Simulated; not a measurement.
# GeH₈OSi₂: Born-Oppenheimer dynamics

Aim: follow GeH₈OSi₂ for 30 steps with a Langevin thermostat (1000 K) and see how far bonds stretch and how energy moves between motion and potential.

Program: an electronic-structure code, Gaussian basis. Level of theory: revPBE/def2-SVP with D4 dispersion. These are calculated values, not measurements.

### Step 1. Structure used throughout

The structure was relaxed beforehand with PBE0-D4 in a triple-zeta def2 set.

12 atoms, charge 0, spin multiplicity 1.

Atoms are counted from 1 here; the program's logs count them from 0.

Bond lengths: Si1–O2 1.636 Å, Si1–H5 1.487 Å, Si1–H6 1.483 Å, Si1–H7 1.487 Å, O2–Si3 1.639 Å, Si3–Ge4 2.378 Å, Si3–H8 1.490 Å, Si3–H9 1.490 Å, Ge4–H10 1.538 Å, Ge4–H11 1.538 Å, Ge4–H12 1.539 Å. Angles: O2–Si1–H5 110.1°, O2–Si1–H6 108.2°, O2–Si1–H7 110.1°, H5–Si1–H6 109.7°, H5–Si1–H7 109.0°, H6–Si1–H7 109.7°, Si1–O2–Si3 145.8°, O2–Si3–Ge4 108.8°, O2–Si3–H8 109.8°, O2–Si3–H9 109.8°, Ge4–Si3–H8 110.3°, Ge4–Si3–H9 110.3°, H8–Si3–H9 107.9°, Si3–Ge4–H10 110.9°, Si3–Ge4–H11 110.9°, Si3–Ge4–H12 110.0°, H10–Ge4–H11 108.4°, H10–Ge4–H12 108.3° and more.

### Step 2. The run

in.yaml

```yaml
crystal:
  periodic: [false, false, false]
  atoms:
    - {symbol: Si, position_ang: [0.137320, 2.481602, 0.274936]}
    - {symbol: O, position_ang: [0.132081, 0.853743, 0.113943]}
    - {symbol: Si, position_ang: [-0.782416, -0.477172, -0.165703]}
    - {symbol: Ge, position_ang: [0.626973, -2.392025, -0.143331]}
    - {symbol: H, position_ang: [-0.725800, 2.885746, 1.415723]}
    - {symbol: H, position_ang: [1.532313, 2.916461, 0.525423]}
    - {symbol: H, position_ang: [-0.371122, 3.120385, -0.967356]}
    - {symbol: H, position_ang: [-1.833465, -0.596172, 0.883207]}
    - {symbol: H, position_ang: [-1.464828, -0.351983, -1.483952]}
    - {symbol: H, position_ang: [1.707447, -2.291028, -1.232838]}
    - {symbol: H, position_ang: [1.324014, -2.544844, 1.218806]}
    - {symbol: H, position_ang: [-0.205517, -3.659913, -0.404760]}
basis:
  gaussian: {orbitals: def2-SVP}
hamiltonian: {xc: {name: revPBE}, dispersion: d4}
md: {timestep: 1 fs, n_steps: 30, ensemble: nvt_langevin, temperature: 1000, initial_velocities: maxwell_boltzmann, friction: 0.01, seed: 265}
```

The run is started by

```bash
> dft run in.yaml --threads 4 --pin off --events-out ev --progress --plain --max-ram 10444MiB
```

Output:

```text
Functional definition: revPBE
  name "revPBE"
  cite "Zhang & Yang, Phys. Rev. Lett. 80, 890 (1998) doi:10.1103/PhysRevLett.80.890"
  cite "Perdew, Burke & Ernzerhof, Phys. Rev. Lett. 77, 3865 (1996) doi:10.1103/PhysRevLett.77.3865"
  parameter kappa = 1.245
  parameter beta = 0.06672455060314922
  exchange = pbe_x(kappa = kappa, mu = beta*pi^2/3)
  correlation = pbe_c(beta = beta)
1350 factors; their error is unknown
mean field evaluation 1: about -74424.7545 eV, gradient 5.6e1 eV
mean field evaluation 2: about -74400.1885 eV, gradient 1.2e2 eV
mean field evaluation 4: about -74430.2227 eV, gradient 5.7e0 eV
mean field evaluation 8: about -74430.2738 eV, gradient 6.5e-2 eV
mean field evaluation 16: about -74430.1754 eV, gradient 1.8e-5 eV
mean field -74430.17536836 eV, -2735.2584942024 hartree, gradient 1.8e-5 eV, S^2 0.000000; 0 other end points of the search recorded, 0 dependent functions left out
the calculation of the forces begins
reference -74430.17542661 eV, -2735.2584963428 hartree; 38, 38 occupied and 84, 84 virtual orbitals, 1350 factors
md step     0: t =     0.00 fs  T =   916.7 K  F+E_penalty+E_count = -74430.89204774 eV  E_kin = 1.421860 eV  (26 SCF iters)
these checks for a lower state are left out or cut short: starts, cluster_reference, orbital_swaps, neighbouring_geometries, increment
1350 factors; their error is unknown
mean field -74430.09346399 eV, -2735.2554842723 hartree, gradient 1.3e-5 eV, S^2 0.000000; 0 other end points of the search recorded, 0 dependent functions left out
the calculation of the forces begins
reference -74430.09352224 eV, -2735.2554864130 hartree; 38, 38 occupied and 84, 84 virtual orbitals, 1350 factors
md step     1: t =     1.00 fs  T =   847.7 K  F+E_penalty+E_count = -74430.81307980 eV  E_kin = 1.314816 eV  (29 SCF iters, 5 dispersion substeps)
these checks for a lower state are left out or cut short: starts, cluster_reference, orbital_swaps, neighbouring_geometries, increment
1350 factors; their error is unknown
mean field -74429.94195239 eV, -2735.2499163238 hartree, gradient 1.3e-5 eV, S^2 0.000000; 0 other end points of the search recorded, 0 dependent functions left out
the calculation of the forces begins
reference -74429.94201066 eV, -2735.2499184650 hartree; 38, 38 occupied and 84, 84 virtual orbitals, 1350 factors
md step     2: t =     2.00 fs  T =   811.3 K  F+E_penalty+E_count = -74430.66371506 eV  E_kin = 1.258397 eV  (29 SCF iters, 5 dispersion substeps)
[... from here on, the SCF cycles and remarks between the steps are left out ...]
md step     3: t =     3.00 fs  T =   687.0 K  F+E_penalty+E_count = -74430.48400127 eV  E_kin = 1.065669 eV  (29 SCF iters, 5 dispersion substeps)
md step     4: t =     4.00 fs  T =   549.5 K  F+E_penalty+E_count = -74430.31198708 eV  E_kin = 0.852351 eV  (29 SCF iters, 5 dispersion substeps)
md step     5: t =     5.00 fs  T =   499.4 K  F+E_penalty+E_count = -74430.15336738 eV  E_kin = 0.774698 eV  (29 SCF iters, 5 dispersion substeps)
md step     6: t =     6.00 fs  T =   445.0 K  F+E_penalty+E_count = -74430.00682920 eV  E_kin = 0.690179 eV  (29 SCF iters, 5 dispersion substeps)
md step     7: t =     7.00 fs  T =   385.7 K  F+E_penalty+E_count = -74429.89077169 eV  E_kin = 0.598212 eV  (28 SCF iters, 5 dispersion substeps)
md step     8: t =     8.00 fs  T =   329.6 K  F+E_penalty+E_count = -74429.83779204 eV  E_kin = 0.511319 eV  (29 SCF iters, 5 dispersion substeps)
md step     9: t =     9.00 fs  T =   321.0 K  F+E_penalty+E_count = -74429.87418923 eV  E_kin = 0.497872 eV  (29 SCF iters, 5 dispersion substeps)
md step    10: t =    10.00 fs  T =   432.3 K  F+E_penalty+E_count = -74429.98001354 eV  E_kin = 0.670622 eV  (29 SCF iters, 5 dispersion substeps)
md step    11: t =    11.00 fs  T =   562.5 K  F+E_penalty+E_count = -74430.13996672 eV  E_kin = 0.872437 eV  (29 SCF iters, 5 dispersion substeps)
md step    12: t =    12.00 fs  T =   693.4 K  F+E_penalty+E_count = -74430.31624862 eV  E_kin = 1.075597 eV  (30 SCF iters, 5 dispersion substeps)
md step    13: t =    13.00 fs  T =   808.5 K  F+E_penalty+E_count = -74430.46216258 eV  E_kin = 1.254107 eV  (29 SCF iters, 5 dispersion substeps)
md step    14: t =    14.00 fs  T =   904.3 K  F+E_penalty+E_count = -74430.55559569 eV  E_kin = 1.402706 eV  (29 SCF iters, 5 dispersion substeps)
md step    15: t =    15.00 fs  T =   989.5 K  F+E_penalty+E_count = -74430.57499820 eV  E_kin = 1.534897 eV  (29 SCF iters, 5 dispersion substeps)
md step    16: t =    16.00 fs  T =   886.6 K  F+E_penalty+E_count = -74430.52004540 eV  E_kin = 1.375150 eV  (29 SCF iters, 5 dispersion substeps)
md step    17: t =    17.00 fs  T =   879.5 K  F+E_penalty+E_count = -74430.44141156 eV  E_kin = 1.364191 eV  (28 SCF iters, 5 dispersion substeps)
md step    18: t =    18.00 fs  T =   809.8 K  F+E_penalty+E_count = -74430.38244467 eV  E_kin = 1.256127 eV  (27 SCF iters, 5 dispersion substeps)
md step    19: t =    19.00 fs  T =   774.8 K  F+E_penalty+E_count = -74430.33855820 eV  E_kin = 1.201865 eV  (29 SCF iters, 5 dispersion substeps)
md step    20: t =    20.00 fs  T =   792.8 K  F+E_penalty+E_count = -74430.26429475 eV  E_kin = 1.229684 eV  (29 SCF iters, 5 dispersion substeps)
md step    21: t =    21.00 fs  T =   790.9 K  F+E_penalty+E_count = -74430.14235844 eV  E_kin = 1.226725 eV  (29 SCF iters, 5 dispersion substeps)
md step    22: t =    22.00 fs  T =   687.6 K  F+E_penalty+E_count = -74429.99225579 eV  E_kin = 1.066563 eV  (28 SCF iters, 5 dispersion substeps)
md step    23: t =    23.00 fs  T =   647.1 K  F+E_penalty+E_count = -74429.84295395 eV  E_kin = 1.003676 eV  (29 SCF iters, 5 dispersion substeps)
md step    24: t =    24.00 fs  T =   589.4 K  F+E_penalty+E_count = -74429.72252644 eV  E_kin = 0.914204 eV  (30 SCF iters, 5 dispersion substeps)
md step    25: t =    25.00 fs  T =   575.9 K  F+E_penalty+E_count = -74429.65096122 eV  E_kin = 0.893224 eV  (30 SCF iters, 5 dispersion substeps)
md step    26: t =    26.00 fs  T =   590.2 K  F+E_penalty+E_count = -74429.62476882 eV  E_kin = 0.915539 eV  (30 SCF iters, 5 dispersion substeps)
md step    27: t =    27.00 fs  T =   664.7 K  F+E_penalty+E_count = -74429.62572054 eV  E_kin = 1.030966 eV  (30 SCF iters, 5 dispersion substeps)
md step    28: t =    28.00 fs  T =   730.6 K  F+E_penalty+E_count = -74429.64442804 eV  E_kin = 1.133298 eV  (30 SCF iters, 5 dispersion substeps)
md step    29: t =    29.00 fs  T =   714.1 K  F+E_penalty+E_count = -74429.68324775 eV  E_kin = 1.107626 eV  (30 SCF iters, 5 dispersion substeps)
these checks for a lower state are left out or cut short: starts, cluster_reference, orbital_swaps, neighbouring_geometries, increment
1350 factors; their error is unknown
mean field -74429.03605011 eV, -2735.2166250289 hartree, gradient 2.7e-5 eV, S^2 0.000000; 0 other end points of the search recorded, 0 dependent functions left out
the calculation of the forces begins
reference -74429.03610828 eV, -2735.2166271667 hartree; 38, 38 occupied and 84, 84 virtual orbitals, 1350 factors
1350 factors; their error is unknown
mean field evaluation 256: about -74429.1378 eV, gradient 2.1e-1 eV
mean field -74429.03605011 eV, -2735.2166250289 hartree, gradient 2.6e-5 eV, S^2 0.000000; 1 other end points of the search recorded, 0 dependent functions left out
the calculation of the forces begins
reference -74429.03610828 eV, -2735.2166271667 hartree; 38, 38 occupied and 84, 84 virtual orbitals, 1350 factors
md step    30: t =    30.00 fs  T =   731.5 K  F+E_penalty+E_count = -74429.72675047 eV  E_kin = 1.134583 eV  (28 SCF iters, 5 dispersion substeps)
Total energy: -74429.72680864 eV, -2735.2420099369 hartree
Atom 0 at     0.178876     2.720067     0.194704 Å, force     0.848636    -2.457152    -1.097465 eV/Å
Atom 1 at     0.480630     0.855976    -0.099456 Å, force    -2.268751     1.726929     0.795843 eV/Å
Atom 2 at    -0.781307    -0.438957    -0.150573 Å, force     1.222696     1.750587    -1.855029 eV/Å
Atom 3 at     0.651609    -2.347971    -0.155961 Å, force     0.846459     0.282062    -0.701673 eV/Å
Atom 4 at    -0.593344     2.997572     1.452953 Å, force    -0.104265    -0.182728    -0.019570 eV/Å
Atom 5 at     1.571309     3.319245     0.322900 Å, force    -0.280702    -0.260796     0.030686 eV/Å
Atom 6 at    -0.476652     3.417275    -1.022924 Å, force     0.115616    -0.498606     0.523250 eV/Å
Atom 7 at    -2.073032    -0.218222     0.500243 Å, force    -0.335022     0.153541     1.365640 eV/Å
Atom 8 at    -1.514724    -0.380934    -1.551950 Å, force     0.875057    -0.281757     0.430035 eV/Å
Atom 9 at     1.323690    -1.917046    -1.572529 Å, force    -0.047661    -0.306815     0.899136 eV/Å
Atom 10 at     1.729603    -2.688312     0.958364 Å, force    -0.374809     0.479764    -0.322319 eV/Å
Atom 11 at     0.014836    -3.694758    -0.470295 Å, force    -0.497253    -0.405029    -0.048533 eV/Å
Dipole moment:    -0.152689     0.132464     0.234997 e Å
```

It took 45 s on 4 threads of Intel Xeon Platinum 8259CL at 2.50GHz, shared host.

### Step 3. The trajectory

Every 2 steps, with energies from the start:

| time (fs) | T (K) | potential (meV) | Si1–O2 (Å) |
| --- | --- | --- | --- |
| 0.0 | 917 | 0.0 | 1.636 |
| 2.0 | 811 | 228.3 | 1.583 |
| 4.0 | 550 | 580.1 | 1.542 |
| 6.0 | 445 | 885.2 | 1.521 |
| 8.0 | 330 | 1054.3 | 1.523 |
| 10.0 | 432 | 912.0 | 1.554 |
| 12.0 | 693 | 575.8 | 1.605 |
| 14.0 | 904 | 336.5 | 1.666 |
| 16.0 | 887 | 372.0 | 1.733 |
| 18.0 | 810 | 509.6 | 1.797 |
| 20.0 | 793 | 627.8 | 1.851 |
| 22.0 | 688 | 899.8 | 1.893 |
| 24.0 | 589 | 1169.5 | 1.920 |
| 26.0 | 590 | 1267.3 | 1.929 |
| 28.0 | 731 | 1247.6 | 1.925 |
| 30.0 | 731 | 1165.3 | 1.911 |

Positions (Å) and forces (eV/Å) at 30.0 fs:

```xyz
12

Si    0.179    2.720    0.195    0.849   -2.457   -1.097
O     0.481    0.856   -0.099   -2.269    1.727    0.796
Si   -0.781   -0.439   -0.151    1.223    1.751   -1.855
Ge    0.652   -2.348   -0.156    0.846    0.282   -0.702
H    -0.593    2.998    1.453   -0.104   -0.183   -0.020
H     1.571    3.319    0.323   -0.281   -0.261    0.031
H    -0.477    3.417   -1.023    0.116   -0.499    0.523
H    -2.073   -0.218    0.500   -0.335    0.154    1.366
H    -1.515   -0.381   -1.552    0.875   -0.282    0.430
H     1.324   -1.917   -1.573   -0.048   -0.307    0.899
H     1.730   -2.688    0.958   -0.375    0.480   -0.322
H     0.015   -3.695   -0.470   -0.497   -0.405   -0.049
```

### Step 4. Summary of results

| quantity | value |
| --- | --- |
| length | 30 steps of 1.0 fs |
| temperature, first and last frame | 917, 731 K |
| temperature, second half | mean 741 K, from 576 to 990 K |
| swing of the potential | 1267 meV |
| range of Si1–O2 | 1.519 to 1.929 Å |

**Reading.** The temperature starts at 917 K and ranges from 321 to 990 K; in so small a system it swings widely. Si1–O2 swings most, by 0.41 Å; no bond breaks. A run of 30 fs gives no averages.
